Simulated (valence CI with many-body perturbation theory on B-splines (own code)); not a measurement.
**Levels and ionisation energy of U²⁸⁺**

What does CI with core correlation give for the spectrum of U²⁸⁺? Levels and ionisation energy come from one run, set against NIST.

Method: configuration interaction of the valence electrons, many-body perturbation theory for a frozen closed Dirac-Fock core, no-pair Dirac Hamiltonian, B-spline basis. Code: an in-house CI+MBPT code version 3.

### 1 The atom as given

```
element                                      : uranium (Z = 92, A = 238)
charge                                       : +28
frozen core                                  : [Kr] 4d10 4f14
start configuration of the valence electrons : 5s2 5p2
nuclear rms radius                           : 5.8571 fm
```

### 2 The run

Settings, as recorded:

```ini
atom U  Z=92  mass_number=238  rms_radius_fm=5.8571
core [Kr] 4d10 4f14
valence 5s2 5p2
avg = 1
basis = L
breit = 1
cap = 40000
capref = 1200
cscale = 1
de = 0.0
dress = 0
eps = 2e-08
h = 0.27
hh = 1
l2 = 3
lcore = 6
maxit = 60
n2 = 5
natural = 1
nlev = 60
nno = [7, 7, 6, 5, 4, 2, 1]
nroot = 26
nsp = [4, 4, 3, 2, 1, 0, 0]
pt2 = 1
qed = 1
rpa = 1
s1 = 1
s2 = 1
s3 = 1
screen = 1
tol = 2e-05
```

On the command line:

```bash
> python run_cv.py task.json out
```

task.json holds these settings.

Log:

```text
rmax 6.5 intervals 59 orbitals 81 references ['5s2 5p2', '5s 5p3', '5s2 5p 5d', '5p4', '5s 5p2 5d'] scf 4
2J=1 par=1 roots 2 ref 34 generators 5 cand 5264/7991 P 1628/2392 nnz 0 it 5
2J=1 par=1 roots 2 ref 34 generators 11 cand 6603/10169 P 2174/3233 nnz 1.7e+06 it 4
   second order: generators 17 cand 7778/11964 e2 -0.00002 -0.00001
reference levels 696, estimated 17, window 1270071 1/cm; series limit 4702558, core excitation 1587589
2J=0 par=0 roots 2 ref 33 generators 6 cand 9954/15983 P 2267/3203 nnz 1.4e+06 it 4
2J=0 par=0 roots 2 ref 33 generators 9 cand 17073/32191 P 3188/4630 nnz 2.3e+06 it 5
   second order: generators 17 cand 23922/46185 e2 -0.00004 -0.00002
2J=2 par=0 roots 1 ref 67 generators 3 cand 12719/52339 P 1604/4933 nnz 4.5e+06 it 4
2J=2 par=0 roots 1 ref 67 generators 6 cand 14855/63870 P 2372/7279 nnz 8.5e+06 it 5
   second order: generators 12 cand 26018/120931 e2 -0.00005 -0.00005
2J=4 par=0 roots 2 ref 100 generators 6 cand 16340/81521 P 2426/7970 nnz 9.8e+06 it 4
2J=4 par=0 roots 2 ref 100 generators 12 cand 17884/100472 P 3467/11872 nnz 1.9e+07 it 5
   second order: generators 22 cand 29858/197430 e2 -0.00007 -0.00007
2J=4 par=1 roots 2 ref 76 generators 5 cand 14918/66242 P 2228/7998 nnz 7.6e+06 it 4
2J=4 par=1 roots 2 ref 76 generators 13 cand 22276/126905 P 4269/15478 nnz 2.5e+07 it 5
   second order: generators 24 cand 30109/185523 e2 -0.00008 -0.00008
2J=2 par=1 roots 2 ref 63 generators 6 cand 14795/56645 P 2909/7996 nnz 7.2e+06 it 5
2J=2 par=1 roots 2 ref 63 generators 14 cand 21452/96183 P 4480/13145 nnz 1.7e+07 it 5
   second order: generators 24 cand 32332/163391 e2 -0.00008 -0.00006
left out: unestimated 1917601, estimated 1509013, shifts from estimates -8 to 52
```

It took 2.7 min on 1 thread of Arm Neoverse N1, shared host; peak memory 0.71 GiB.

In the log, the blocks before «reference levels» are the next ion; each later block is one J and parity (par 1 is odd): roots sought, reference size, generators, candidates and the variational space P (configurations/state functions), Hamiltonian entries, Davidson iterations; e2 is the second-order remainder in hartree. Σ1, Σ2 and Σ3 are the one-, two- and three-electron terms by which the core's correlation enters. In the settings nsp and nno count spectroscopic and correlating orbitals by l, and s1, s2, s3 switch or scale the Σ terms.

### 3 Levels

The computed levels (result record; ° odd parity; named by the leading configuration and LS term).

| # | level | configuration weight | term weight | energy (eV) | g |
| --- | --- | --- | --- | --- | --- |
| 0 | 5s2 5p2 ³P0 | 1.00 | 0.70 | 0.00 | - |
| 1 | 5s2 5p2 ³P1 | 0.99 | 1.00 | 66.38 | 1.499 |
| 2 | 5s2 5p2 ¹D2 | 0.99 | 0.64 | 68.97 | 1.177 |
| 3 | 5s 5p3 ³P°2 | 0.98 | 0.47 | 132.35 | 1.557 |
| 4 | 5s2 5p2 ³P2 | 0.99 | 0.64 | 137.40 | 1.319 |
| 5 | 5s 5p3 ³D°1 | 0.97 | 0.36 | 140.88 | 1.087 |
| 6 | 5s2 5p2 ¹S0 | 0.99 | 0.70 | 143.03 | - |

### 4 The Hamiltonian term by term

The same run repeats the diagonalisation with simpler Hamiltonians; each column adds a term to the one before, and the last is the full result. Excitation energies in eV:

```tsv
level	valence CI alone	+ Σ1	+ Σ2	+ Σ3	+ Breit	full, with QED
5s2 5p2 ³P1	65.98	66.63	67.07	67.09	66.34	66.38
5s2 5p2 ¹D2	68.66	69.32	69.67	69.69	68.93	68.97
5s 5p3 ³P°2	131.77	132.49	133.25	133.27	133.01	132.35
5s2 5p2 ³P2	136.74	138.05	138.79	138.82	137.32	137.40
5s 5p3 ³D°1	141.17	141.90	141.79	141.80	141.53	140.88
5s2 5p2 ¹S0	142.56	143.88	144.43	144.43	142.95	143.03
ionisation energy (eV)	916.067	918.994	919.828	919.751	918.326	918.277
```

### 5 Results

```
                                  quantity               computed                            tabulated
                              lowest level            5s2 5p2 ³P0                         4f14 5p2 ³P0
                          first excitation  5s2 5p2 ³P1, 66.38 eV                                    -
  ionisation energy, to 5s2 5p ²P° J = 1/2              918.28 eV  930 ± 50 eV (tabulated theoretical)
no level missing from the run's list below              157.47 eV                                    -
```

**Reading.** The ionisation energy is 11.7 eV (1.26 %) below the NIST entry, whose uncertainty is 50 eV. Of the added terms Σ1 moves the ionisation energy most, by +2.93 eV. The lowest level is 100 % 5s2 5p2, but only 70 % ³P beside 30 % ¹S, so its LS name says little. Cautions: the list stops below the first excitations out of the core; by estimate large intervals hold to a few tenths of a per cent, small ones and the rates on them less well.
